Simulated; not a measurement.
# F₂H₄N₂Si₂: a spread of methods and bases

How do the results and run time of F₂H₄N₂Si₂ respond when the settings are drawn wide?

The runs use an electronic-structure code, Gaussian basis; the settings change from run to run.

## Step 1: The geometry

The geometry comes from an earlier relaxation with PBE0-D4 in a triple-zeta def2 set; it is a stationary point, not always the lowest conformer.

SMILES `F[Si@H]1N[Si@@H](F)N1`, 10 atoms, charge 0, spin multiplicity 1.

Atoms are counted from 1 here; the program's logs count them from 0.

Bond lengths: F1–Si2 1.592 Å, Si2–N3 1.717 Å, Si2–N6 1.718 Å, Si2–H7 1.475 Å, N3–Si4 1.717 Å, N3–H8 1.001 Å, Si4–F5 1.592 Å, Si4–N6 1.718 Å, Si4–H9 1.475 Å, N6–H10 1.001 Å. Angles: F1–Si2–N3 115.4°, F1–Si2–N6 115.5°, F1–Si2–H7 104.1°, N3–Si2–N6 87.3°, N3–Si2–H7 117.4°, N6–Si2–H7 117.4°, Si2–N3–Si4 92.7°, Si2–N3–H8 133.6°, Si4–N3–H8 133.6°, N3–Si4–F5 115.4°, N3–Si4–N6 87.3°, N3–Si4–H9 117.4°, F5–Si4–N6 115.5°, F5–Si4–H9 104.1°, N6–Si4–H9 117.4°, Si2–N6–Si4 92.7°, Si2–N6–H10 133.6°, Si4–N6–H10 133.6°.

## Step 2: LC-wPBE/STO-3G

This run has coordinates scaled by 1.05, relativity set to none.

in.yaml

```yaml
crystal:
  periodic: [false, false, false]
  atoms:
    - {symbol: F, position_ang: [0.493287, -1.205003, -2.317563]}
    - {symbol: Si, position_ang: [0.797497, -0.709282, -0.750829]}
    - {symbol: N, position_ang: [-0.517898, -1.044443, 0.436357]}
    - {symbol: Si, position_ang: [-0.760453, 0.707102, 0.790284]}
    - {symbol: F, position_ang: [-2.274098, 1.310963, 0.419918]}
    - {symbol: N, position_ang: [0.528188, 1.044031, -0.425573]}
    - {symbol: H, position_ang: [2.201960, -1.283167, -0.440021]}
    - {symbol: H, position_ang: [-0.952900, -1.926388, 0.807382]}
    - {symbol: H, position_ang: [-0.510141, 1.182569, 2.242778]}
    - {symbol: H, position_ang: [0.994547, 1.923608, -0.762733]}
basis:
  gaussian: {orbitals: STO-3G}
hamiltonian: {xc: {name: LC-wPBE}, pseudopotentials: {relativity: none}}
output: {forces: true}
```

Started as:

```bash
dft run in.yaml --threads 4 --pin off --events-out ev --progress --plain --max-ram 10444MiB
```

The program printed:

```text
Functional definition: LC-wPBE
  name "LC-wPBE"
  cite "Vydrov & Scuseria, J. Chem. Phys. 125, 234109 (2006) doi:10.1063/1.2409292"
  cite "Heyd & Scuseria, J. Chem. Phys. 120, 7274 (2004) doi:10.1063/1.1668634"
  cite "Ernzerhof & Perdew, J. Chem. Phys. 109, 3313 (1998) doi:10.1063/1.476928"
  cite "Perdew, Burke & Ernzerhof, Phys. Rev. Lett. 77, 3865 (1996) doi:10.1103/PhysRevLett.77.3865"
  parent pbe
  parameter omega = 0.4/bohr
  exchange = pbe_x_sr(omega) + exact_x_lr(omega)
  correlation = pbe_c
528 factors; integrals over basis functions are off by at most 3.3e-5 eV
214 factors; integrals over basis functions are off by at most 2.3e-6 eV
mean field evaluation 1: about -23918.1945 eV, gradient 3.8e1 eV
mean field evaluation 2: about -23922.2717 eV, gradient 2.0e1 eV
mean field evaluation 4: about -23923.4977 eV, gradient 5.4e-1 eV
mean field evaluation 8: about -23923.4273 eV, gradient 2.9e-3 eV
mean field -23923.42729296 eV, -879.1697371348 hartree, gradient 7.6e-6 eV, S^2 0.000000; 0 other end points of the search recorded, 0 dependent functions left out
the calculation of the forces begins
reference -23923.42729296 eV, -879.1697371350 hartree; 32, 32 occupied and 10, 10 virtual orbitals, 528 factors
Total energy: -23923.42729296 eV, -879.1697371350 hartree
Atom 0 at     0.493287    -1.205003    -2.317563 Å, force     0.142879     0.543513     1.482281 eV/Å
Atom 1 at     0.797497    -0.709282    -0.750829 Å, force     0.394593    -0.110152     0.211263 eV/Å
Atom 2 at    -0.517898    -1.044443     0.436357 Å, force     1.102817     2.214937    -0.919450 eV/Å
Atom 3 at    -0.760453     0.707102     0.790284 Å, force     0.191219     0.075810     0.412537 eV/Å
Atom 4 at    -2.274098     1.310963     0.419918 Å, force     1.438758    -0.634705     0.200422 eV/Å
Atom 5 at     0.528188     1.044031    -0.425573 Å, force    -1.113378    -2.214854     0.908625 eV/Å
Atom 6 at     2.201960    -1.283167    -0.440021 Å, force    -1.940734     0.835864    -0.322213 eV/Å
Atom 7 at    -0.952900    -1.926388     0.807382 Å, force     0.621960     1.198496    -0.473854 eV/Å
Atom 8 at    -0.510141     1.182569     2.242778 Å, force    -0.242499    -0.708272    -2.002131 eV/Å
Atom 9 at     0.994547     1.923608    -0.762733 Å, force    -0.595615    -1.200638     0.502519 eV/Å
Dipole moment:     0.179338    -0.011014     0.191420 e Å
```

Wall time 0.45 s (4 threads of INTEL XEON PLATINUM 8581C at 2.30GHz, shared host).

Largest force 2.640 eV/Å, dipole 1.26 D.

## Step 3: B3LYP/def2-TZVP

Options: D3(BJ) with three-body dispersion, the search for lower states set to light.

in.yaml

```yaml
crystal:
  periodic: [false, false, false]
  atoms:
    - {symbol: F, position_ang: [0.469797, -1.147622, -2.207203]}
    - {symbol: Si, position_ang: [0.759521, -0.675507, -0.715075]}
    - {symbol: N, position_ang: [-0.493236, -0.994707, 0.415578]}
    - {symbol: Si, position_ang: [-0.724241, 0.673430, 0.752652]}
    - {symbol: F, position_ang: [-2.165807, 1.248536, 0.399922]}
    - {symbol: N, position_ang: [0.503036, 0.994315, -0.405307]}
    - {symbol: H, position_ang: [2.097105, -1.222064, -0.419068]}
    - {symbol: H, position_ang: [-0.907524, -1.834655, 0.768935]}
    - {symbol: H, position_ang: [-0.485848, 1.126257, 2.135979]}
    - {symbol: H, position_ang: [0.947187, 1.832008, -0.726412]}
basis:
  gaussian: {orbitals: def2-TZVP}
hamiltonian: {xc: {name: B3LYP}, dispersion: d3bjatm}
scf: {lower_state_search: light}
output: {forces: true}
```

Launched as before.

The program printed:

```text
Functional definition: B3LYP
  name "B3LYP"
  cite "Stephens, Devlin, Chabalowski & Frisch, J. Phys. Chem. 98, 11623 (1994) doi:10.1021/j100096a001"
  cite "Becke, Phys. Rev. A 38, 3098 (1988) doi:10.1103/PhysRevA.38.3098"
  cite "Lee, Yang & Parr, Phys. Rev. B 37, 785 (1988) doi:10.1103/PhysRevB.37.785"
  cite "Vosko, Wilk & Nusair, Can. J. Phys. 58, 1200 (1980) doi:10.1139/p80-159"
  parameter a0 = 0.2
  parameter ax = 0.72
  parameter ac = 0.81
  exchange = (1 - a0 - ax)*slater_x + ax*b88_x + a0*exact_x
  correlation = (1 - ac)*vwn_rpa_c + ac*lyp_c
1320 factors; their error is unknown
mean field evaluation 1: about -24230.4472 eV, gradient 9.7e1 eV
mean field evaluation 2: about -24204.7299 eV, gradient 1.4e2 eV
mean field evaluation 4: about -24246.0543 eV, gradient 7.2e0 eV
mean field evaluation 8: about -24246.1387 eV, gradient 3.2e-1 eV
mean field evaluation 16: about -24246.2099 eV, gradient 4.4e-4 eV
mean field -24246.20985897 eV, -891.0317776458 hartree, gradient 1.9e-5 eV, S^2 0.000000; 0 other end points of the search recorded, 0 dependent functions left out
the calculation of the forces begins
reference -24246.21012367 eV, -891.0317873735 hartree; 32, 32 occupied and 190, 190 virtual orbitals, 1320 factors
Total energy: -24246.66505269 eV, -891.0485057065 hartree
Atom 0 at     0.469797    -1.147622    -2.207203 Å, force    -0.035412    -0.066422    -0.203963 eV/Å
Atom 1 at     0.759521    -0.675507    -0.715075 Å, force     0.277000    -0.117128     0.052298 eV/Å
Atom 2 at    -0.493236    -0.994707     0.415578 Å, force    -0.031752    -0.081565     0.043741 eV/Å
Atom 3 at    -0.724241     0.673430     0.752652 Å, force     0.040824     0.098627     0.286028 eV/Å
Atom 4 at    -2.165807     1.248536     0.399922 Å, force    -0.197122     0.080459    -0.044011 eV/Å
Atom 5 at     0.503036     0.994315    -0.405307 Å, force     0.050611     0.080615    -0.023869 eV/Å
Atom 6 at     2.097105    -1.222064    -0.419068 Å, force    -0.085388     0.035078    -0.018417 eV/Å
Atom 7 at    -0.907524    -1.834655     0.768935 Å, force    -0.014303    -0.025547     0.008359 eV/Å
Atom 8 at    -0.485848     1.126257     2.135979 Å, force    -0.014826    -0.029252    -0.088243 eV/Å
Atom 9 at     0.947187     1.832008    -0.726412 Å, force     0.010368     0.025134    -0.011923 eV/Å
Dipole moment:     0.273143    -0.016497     0.291286 e Å
```

Wall time 2.1 s (4 threads of INTEL XEON PLATINUM 8581C at 2.30GHz, shared host); peak memory 0.64 GiB.

Largest force 0.305 eV/Å, dipole 1.92 D.

## Step 4: CAM-B3LYP/def2-SVPD

in.yaml: that of step 3 with these lines changed.

```diff
@@ -14,5 +14,3 @@
 basis:
-  gaussian: {orbitals: def2-TZVP}
-hamiltonian: {xc: {name: B3LYP}, dispersion: d3bjatm}
-scf: {lower_state_search: light}
-output: {forces: true}
+  gaussian: {orbitals: def2-SVPD}
+hamiltonian: {xc: {name: CAM-B3LYP}}
```

The command is unchanged.

The program printed:

```text
Functional definition: CAM-B3LYP
  name "CAM-B3LYP"
  cite "Yanai, Tew & Handy, Chem. Phys. Lett. 393, 51 (2004) doi:10.1016/j.cplett.2004.06.011"
  cite "Iikura, Tsuneda, Yanai & Hirao, J. Chem. Phys. 115, 3540 (2001) doi:10.1063/1.1383587"
  cite "Becke, Phys. Rev. A 38, 3098 (1988) doi:10.1103/PhysRevA.38.3098"
  cite "Lee, Yang & Parr, Phys. Rev. B 37, 785 (1988) doi:10.1103/PhysRevB.37.785"
  cite "Vosko, Wilk & Nusair, Can. J. Phys. 58, 1200 (1980) doi:10.1139/p80-159"
  parameter alpha = 0.19
  parameter beta = 0.46
  parameter omega = 0.33/bohr
  parameter ac = 0.81
  # Exact exchange under (alpha + beta erf(omega r))/r, Becke's under what is left of 1/r.
  exchange = (1 - alpha - beta)*b88_x + beta*b88_x_sr(omega) + alpha*exact_x + beta*exact_x_lr(omega)
  correlation = (1 - ac)*vwn5_c + ac*lyp_c
1450 factors; their error is unknown
604 factors; integrals over basis functions are off by at most 1.7e-5 eV
mean field evaluation 1: about -24217.1634 eV, gradient 7.5e1 eV
mean field evaluation 2: about -24212.8633 eV, gradient 8.8e1 eV
mean field evaluation 4: about -24227.2347 eV, gradient 1.1e0 eV
mean field evaluation 8: about -24227.2431 eV, gradient 1.2e-2 eV
mean field evaluation 16: about -24227.3564 eV, gradient 2.1e-5 eV
mean field -24227.35642043 eV, -890.3389265586 hartree, gradient 2.1e-5 eV, S^2 0.000000; 0 other end points of the search recorded, 0 dependent functions left out
reference -24227.35656810 eV, -890.3389319855 hartree; 32, 32 occupied and 134, 134 virtual orbitals, 1450 factors
Total energy: -24227.35656810 eV, -890.3389319855 hartree
```

It took 1.4 s on 4 threads of INTEL XEON PLATINUM 8581C at 2.30GHz, shared host; peak memory 0.47 GiB.

## Step 5: B97/aug-cc-pVDZ

This run has charge -1, multiplicity 2, coordinates scaled by 0.96, relativity set to none, high accuracy, the search for lower states set to off.

in.yaml

```yaml
crystal:
  periodic: [false, false, false]
  atoms:
    - {symbol: F, position_ang: [0.451005, -1.101717, -2.118915]}
    - {symbol: Si, position_ang: [0.729140, -0.648487, -0.686472]}
    - {symbol: N, position_ang: [-0.473506, -0.954919, 0.398955]}
    - {symbol: Si, position_ang: [-0.695272, 0.646493, 0.722546]}
    - {symbol: F, position_ang: [-2.079175, 1.198595, 0.383925]}
    - {symbol: N, position_ang: [0.482915, 0.954542, -0.389095]}
    - {symbol: H, position_ang: [2.013221, -1.173182, -0.402305]}
    - {symbol: H, position_ang: [-0.871223, -1.761269, 0.738178]}
    - {symbol: H, position_ang: [-0.466415, 1.081206, 2.050540]}
    - {symbol: H, position_ang: [0.909300, 1.758728, -0.697356]}
basis:
  gaussian: {orbitals: aug-cc-pVDZ}
total_charge: -1
magnetization: {spin_polarized: true, initial_magnetization: 1}
hamiltonian: {xc: {name: B97}, pseudopotentials: {relativity: none}}
accuracy: high
scf: {lower_state_search: off}
output: {forces: true}
```

Launched as before.

The program printed:

```text
Functional definition: B97
  name "B97"
  cite "Becke, J. Chem. Phys. 107, 8554 (1997) doi:10.1063/1.475007"
  parameter cx = 0.1943
  parameter cx0 = 0.8094
  parameter cx1 = 0.5073
  parameter cx2 = 0.7481
  parameter css0 = 0.1737
  parameter css1 = 2.3487
  parameter css2 = -2.4868
  parameter cos0 = 0.9454
  parameter cos1 = 0.7471
  parameter cos2 = -4.5961
  exchange = spin_sum(e_x_unif_s*poly(b97_u_x, cx0, cx1, cx2)) + cx*exact_x
  correlation = spin_sum(e_c_pw_same_spin*poly(b97_u_same, css0, css1, css2))
      + integral(e_c_pw_opposite_spin*poly(b97_u_opposite, cos0, cos1, cos2))
these checks for a lower state are left out or cut short: stability, starts, cluster_reference, orbital_swaps, neighbouring_geometries, increment
3618 factors; integrals over basis functions are off by at most 3.4e-9 eV
mean field evaluation 1: about -24223.0728 eV, gradient 5.1e1 eV
mean field evaluation 2: about -24198.0446 eV, gradient 8.4e1 eV
mean field evaluation 4: about -24233.4638 eV, gradient 5.3e0 eV
mean field evaluation 8: about -24233.7206 eV, gradient 1.2e0 eV
mean field evaluation 16: about -24233.7393 eV, gradient 6.4e-3 eV
mean field evaluation 32: about -24233.7393 eV, gradient 2.3e-6 eV
mean field -24233.73930227 eV, -890.5734931400 hartree, gradient 6.0e-8 eV, S^2 0.750203; 0 other end points of the search recorded, 0 dependent functions left out
the calculation of the forces begins
reference -24233.73931386 eV, -890.5734935660 hartree; 33, 32 occupied and 149, 150 virtual orbitals, 3618 factors
Total energy: -24233.73931386 eV, -890.5734935660 hartree
Atom 0 at     0.451005    -1.101717    -2.118915 Å, force    -0.927247    -1.565502    -4.911691 eV/Å
Atom 1 at     0.729140    -0.648487    -0.686472 Å, force     2.684031    -0.754011     1.420912 eV/Å
Atom 2 at    -0.473506    -0.954919     0.398955 Å, force    -1.036295    -1.880643     0.681314 eV/Å
Atom 3 at    -0.695272     0.646493     0.722546 Å, force     1.284021     0.519564     2.805872 eV/Å
Atom 4 at    -2.079175     1.198595     0.383925 Å, force    -4.745110     1.905490    -1.135094 eV/Å
Atom 5 at     0.482915     0.954542    -0.389095 Å, force     0.819018     1.893004    -0.912276 eV/Å
Atom 6 at     2.013221    -1.173182    -0.402305 Å, force     1.494670    -0.611894     0.328270 eV/Å
Atom 7 at    -0.871223    -1.761269     0.738178 Å, force    -1.050454    -2.227247     0.984834 eV/Å
Atom 8 at    -0.466415     1.081206     2.050540 Å, force     0.263825     0.507045     1.545813 eV/Å
Atom 9 at     0.909300     1.758728    -0.697356 Å, force     1.213541     2.214193    -0.807954 eV/Å
Dipole moment:    -0.104131    -0.000910    -0.104426 e Å
Checks for a lower state left out: stability, starts, cluster_reference, orbital_swaps, neighbouring_geometries, increment
```

Run time: 33 s. Hardware: 4 threads of INTEL XEON PLATINUM 8581C at 2.30GHz, shared host; peak memory 1.2 GiB.

Largest force 5.238 eV/Å, ⟨S²⟩ 0.750.

[end of part 1 of 2]

Hardware used for the timed runs behind this: 4 threads of Intel Xeon Platinum 8581C. The machines were shared, and the program was a development build.
